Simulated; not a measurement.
# KCl: response to strain

KCl is deformed so: equal xx and yy strain of +2 %. What stress and forces result, by LAPW, PAW and all-electron datasets made for the crystal?

Computed with an electronic-structure code (DFT PBE, scalar-relativistic, unless a step's input says otherwise).

## (1) The starting structure

Symmetry: Fm-3m, No. 225, cubic system. The conventional cell has a = 6.312 Å, b = 6.312 Å, c = 6.312 Å, α = 90.00°, β = 90.00°, γ = 90.00°. Around K (site symmetry m-3m) lie 6 Cl at 3.16 Å. Cl (site symmetry m-3m) is surrounded by 6 K at 3.16 Å.

Coordinates:

```cif
data_structure
_symmetry_space_group_name_H-M 'Fm-3m'
_symmetry_Int_Tables_number 225
_cell_length_a 6.3122
_cell_length_b 6.3122
_cell_length_c 6.3122
_cell_angle_alpha 90.000
_cell_angle_beta 90.000
_cell_angle_gamma 90.000
_cell_volume 251.50
loop_
_atom_site_label
_atom_site_type_symbol
_atom_site_symmetry_multiplicity
_atom_site_Wyckoff_symbol
_atom_site_fract_x
_atom_site_fract_y
_atom_site_fract_z
_atom_site_occupancy
K1 K 4 a 0.00000 0.00000 0.00000 1
Cl1 Cl 4 b 0.50000 0.00000 0.00000 1
```

The file gives the conventional cell by its symmetry; the runs use the cell typed in the input.

Atoms are numbered in the order of the input: K1, Cl2.

## (2) After the deformation

Space group Fm-3m before, I4/mmm after.

## (3) All-electron LAPW

input.yaml

```yaml
crystal:
  lattice:
    - [0.0, 3.219222, 3.1561]
    - [3.219222, 0.0, 3.1561]
    - [3.219222, 3.219222, 0.0]
  atoms:
    - { symbol: K, position: [0.0, 0.0, 0.0] }
    - { symbol: Cl, position: [0.5, 0.5, 0.5] }
kpoints:
  mp_grid: { grid: [7, 7, 7] }
  band_path:
    path:
      - [0.0, 0.0, 0.0]
      - [0.0, 0.5, 0.5]
      - [0.25, 0.75, 0.5]
      - [0.0, 0.5, 0.0]
      - [0.0, 0.0, 0.0]
      - [0.5, 0.5, 0.0]
      - [0.38005, 0.61995, 0.0]
      - [-0.38005, 0.38005, 0.0]
      - [0.0, 0.0, 0.0]
    npoints: 5
scf:
  occupations: { method: fermi_dirac, width: 0.03 }
hamiltonian:
  xc: pbe
  pseudopotentials: { kind: all_electron, lapw: { basis_error: 0.001 } }
output:
  forces: true
  stress: true
  eigenvalues: true
```

Run with:

```console
> dft run input.yaml --threads 1 --pin off --max-ram 3072MiB --backend cpu --events-out ev --progress --plain --runs-dir out
```

Output (excerpt; [...] marks lines left out):

```text
LAPW: plane waves up to 6.030 Å⁻¹, error target 1.0e-3 eV per atom; small_component_spin mean_spin; Cl in spheres of 1.559 Å, 15 of its electrons in bands, Dirac shells []; K in spheres of 1.597 Å, 9 of its electrons in bands, Dirac shells []
[...]
Pseudopotentials: kind: all_electron
Pseudopotential: K, LAPW, valence charge 9, Koelling and Harmon's equation, gaussian nucleus
Pseudopotential: Cl, LAPW, valence charge 15, Koelling and Harmon's equation, gaussian nucleus
Functional definition: PBE
[...]
Crystal: 2 atoms, lattice volume = 65.416 Å³
Basis set: ecut = 138.5479682299335 eV, 259 PW (Γ), exchange–correlation at level 2
Bands: 16, of which v1, the nominal top of the filled ones, is band 12 counted from 1 (11 counted from 0)
Symmetry: 16 space group operations
Space group: I4/mmm (ITA 139), of the structure as read, at distance tolerance 4.0e-5 Å
k-points: 40 of 343
[...]
SCF iter   1: F=—  HF=-28946.893163 eV  |F-HF|=—  |Δ(HF+E_count)|=         —  Δρ=1.81e-2  dr2=5.21e-1  ethr=2.18e-3  ⟨swp⟩=2.0  Hψ=4261  notcnv=0
[...]
the basis was enlarged: its passes take 27.5 KiB over the memory plan, 1 of 1 planned eigensolver slots
[...]
SCF iter   7: F=-28946.592144 eV  HF=-28946.592144 eV  |F-HF|=4.78e-9  |Δ(HF+E_count)|=   2.41e-7  Δρ=9.43e-7  dr2=8.54e-10  ethr=7.34e-10  ⟨swp⟩=3.0  Hψ=2056  notcnv=0
[...]
NSCF: frozen V_eff on 41 k-points
SCF converged after 7 iterations
Free energy (F): -28946.592144 eV
[...]
E sigma→0 (E₀):  -28946.592144 eV
Fermi energy:    3.501467 eV
[...]
--- Forces (eV/Å), atoms counted from 1 ---
  atom   1  K     -0.00000000     0.00000000     0.00000000
  atom   2  Cl     0.00000000     0.00000000     0.00000000
[...]
--- Stress (GPa, compression-positive) ---
       -0.286524       0.000000       0.000000
        0.000000      -0.286524       0.000000
        0.000000       0.000000       0.305451
  P = ⅓ Tr σ = -0.0892 GPa (-0.892 kbar)
--- Band table (eV; the first three rows and the last of 40) ---
  k-point 0: bands = ["-242.1156", "-181.0269", "-181.0269", "-181.0259", "-26.3557", "-11.1085", "-9.8167", "-9.8167", "-9.8146", "0.9543", "0.9543", "0.9631", "5.9806", "9.2508", "9.2508", "9.3691"]
[...]
```

Wall time 4.7 s (1 thread of Intel Xeon Platinum 8488C (Sapphire Rapids), shared host); peak memory 0.3 GiB.

Result: pressure -0.09 GPa; gap 5.02 eV, direct at Γ.

## (4) PAW with frozen cores

input.yaml

```yaml
crystal:
  lattice:
    - [0.0, 3.219222, 3.1561]
    - [3.219222, 0.0, 3.1561]
    - [3.219222, 3.219222, 0.0]
  atoms:
    - { symbol: K, position: [0.0, 0.0, 0.0] }
    - { symbol: Cl, position: [0.5, 0.5, 0.5] }
kpoints:
  mp_grid: { grid: [7, 7, 7] }
scf:
  occupations: { method: fermi_dirac, width: 0.03 }
hamiltonian:
  xc: pbe
  pseudopotentials: { kind: paw }
output:
  forces: true
  stress: true
  eigenvalues: true
  efg: { contact_densities: true }
```

Run with:

```console
> dft run input.yaml --threads 1 --pin off --max-ram 3072MiB --backend cpu --events-out ev --progress --plain --runs-dir out
```

Output (excerpt; [...] marks lines left out):

```text
[...]
Pseudopotentials: kind: paw
Pseudopotential: K, paw, valence charge 9, recommended cutoff 420 eV (normal)
Pseudopotential: Cl, paw, valence charge 7, recommended cutoff 420 eV (normal)
[... 1 set-up line as earlier in the session ...]
[...]
Crystal: 2 atoms, lattice volume = 65.416 Å³
Basis set: ecut = 420 eV, 1259 PW (Γ), exchange–correlation on 64×64×64 points (8 copies of the dense FFT grid, shifted against one another)
Bands: 12, of which v1, the nominal top of the filled ones, is band 8 counted from 1 (7 counted from 0)
[... 2 set-up lines as earlier in the session ...]
k-points: 40 of 343
[...]
SCF iter   1: F=—  HF=-2621.224579 eV  |F-HF|=—  |Δ(HF+E_count)|=         —  Δρ=2.38e-4  dr2=3.09e-5  ethr=1.77e-3  ⟨swp⟩=6.3  Hψ=3049  notcnv=0
[...]
Fermi energy:    3.082940 eV
[...]
--- Forces (eV/Å), atoms counted from 1 ---
  atom   1  K     -0.00000000     0.00000000     0.00000000
  atom   2  Cl     0.00000000     0.00000000     0.00000000
[...]
--- Stress (GPa, compression-positive) ---
       -0.287346       0.000000       0.000000
        0.000000      -0.287346       0.000000
        0.000000       0.000000       0.304606
  P = ⅓ Tr σ = -0.0900 GPa (-0.900 kbar)
--- PAW observables at the nuclei: V_zz in 10²¹ V/m², potentials from the cell's mean, atoms counted from 1 ---
  atom   1  K  V_zz =    -0.359816   η = 0.0000   by run symmetry: allowed
            electrostatic potential = -2061.991561 V   contact ρ = 34766.885128 e/Å³
  atom   2  Cl V_zz =    -0.159890   η = 0.0000   by run symmetry: allowed
            electrostatic potential = -1772.549395 V   contact ρ = 24093.329488 e/Å³
--- Band table (eV; the first three rows and the last of 40) ---
  k-point 0: bands = ["-26.7738", "-11.5268", "-10.2349", "-10.2349", "-10.2328", "0.5356", "0.5356", "0.5444", "5.5622", "8.8321", "8.8321", "8.9505"]
[...]
```

It took 2.1 s on 1 thread of Intel Xeon Platinum 8488C (Sapphire Rapids), shared host; peak memory 0.39 GiB.

Result: pressure -0.09 GPa; gap on the k mesh 5.02 eV (an odd mesh misses the zone boundary); Vzz K1 -0.36 (η = 0.00), Cl2 -0.16 (η = 0.00) (10²¹ V/m²).

## (5) Datasets made for this crystal

input.yaml: that of step 4 with these lines changed.

```diff
@@ -14,3 +14,3 @@
   xc: pbe
-  pseudopotentials: { kind: paw }
+  pseudopotentials: { kind: all_electron, datasets: crystal }
 output:
```

Run with:

```console
> dft run input.yaml --threads 1 --pin off --max-ram 3072MiB --backend cpu --events-out ev --progress --plain --runs-dir out
```

Output (excerpt; [...] marks lines left out):

```text
[...]
[... 1 set-up line as earlier in the session ...]
Pseudopotential: K, paw, valence charge 9, recommended cutoff 220 eV (normal), Koelling and Harmon's equation, gaussian nucleus
Pseudopotential: Cl, paw, valence charge 7, recommended cutoff 220 eV (normal), Koelling and Harmon's equation, gaussian nucleus
[... 1 set-up line as earlier in the session ...]
[...]
Crystal: 2 atoms, lattice volume = 65.416 Å³
Basis set: ecut = 220 eV, 515 PW (Γ), exchange–correlation on 48×48×48 points (8 copies of the dense FFT grid, shifted against one another)
Bands: 12, of which v1, the nominal top of the filled ones, is band 8 counted from 1 (7 counted from 0)
[... 2 set-up lines as earlier in the session ...]
k-points: 40 of 343
[...]
--- Forces (eV/Å), atoms counted from 1 ---
  atom   1  K     -0.00000000     0.00000000    -0.00000000
  atom   2  Cl     0.00000000     0.00000000     0.00000000
[...]
--- Stress (GPa, compression-positive) ---
       -0.286680       0.000000       0.000000
        0.000000      -0.286680       0.000000
        0.000000       0.000000       0.305030
  P = ⅓ Tr σ = -0.0894 GPa (-0.894 kbar)
--- PAW observables at the nuclei: V_zz in 10²¹ V/m², potentials from the cell's mean, atoms counted from 1 ---
  atom   1  K  V_zz =    -0.354071   η = 0.0000   by run symmetry: allowed
            electrostatic potential = -2061.969013 V   contact ρ = 34807.254000 e/Å³
  atom   2  Cl V_zz =    -0.158277   η = 0.0000   by run symmetry: allowed
            electrostatic potential = -1772.472761 V   contact ρ = 24118.167061 e/Å³
--- Band table (eV; the first three rows and the last of 40) ---
  k-point 0: bands = ["-26.3558", "-11.1085", "-9.8167", "-9.8167", "-9.8147", "0.9543", "0.9543", "0.9630", "5.9806", "9.2509"]
[...]
```

Run time: 3.1 s. Hardware: 1 thread of Intel Xeon Platinum 8488C (Sapphire Rapids), shared host; peak memory 0.41 GiB.

In short: pressure -0.09 GPa; gap on the k mesh 5.02 eV (an odd mesh misses the zone boundary); Vzz K1 -0.35 (η = 0.00), Cl2 -0.16 (η = 0.00) (10²¹ V/m²).

## (6) Side by side

Stress (GPa, compression positive):

```csv
method,xx,yy,zz,yz,xz,xy
LAPW,-0.29,-0.29,0.31,0.00,0.00,0.00
PAW,-0.29,-0.29,0.30,0.00,0.00,0.00
crystal datasets,-0.29,-0.29,0.31,0.00,0.00,0.00
```

| method | pressure (GPa) | gap on the k mesh (eV) | Vzz K1 (10²¹ V/m²) | Vzz Cl2 (10²¹ V/m²) | SCF cycles, all passes |
| --- | --- | --- | --- | --- | --- |
| LAPW | -0.09 | 5.02 | – | – | 7 |
| PAW | -0.09 | 5.02 | -0.36 | -0.16 | 6 |
| crystal datasets | -0.09 | 5.02 | -0.35 | -0.16 | 7 |

## (7) Results

| quantity | value |
| --- | --- |
| pressure | LAPW -0.09, PAW -0.09, crystal datasets -0.09 GPa |
| largest shear or deviatoric stress (LAPW) | 0.39 GPa |

In words: The largest part of the stress beyond the pressure is 0.39 GPa in size, in the zz component; the atoms are carried along and not relaxed. No run of the undeformed cell stands beside it, so the pressure holds what the given cell had before the change. PAW: stress within 0.01 GPa of LAPW. Crystal datasets: stress within 0.01 GPa of LAPW.
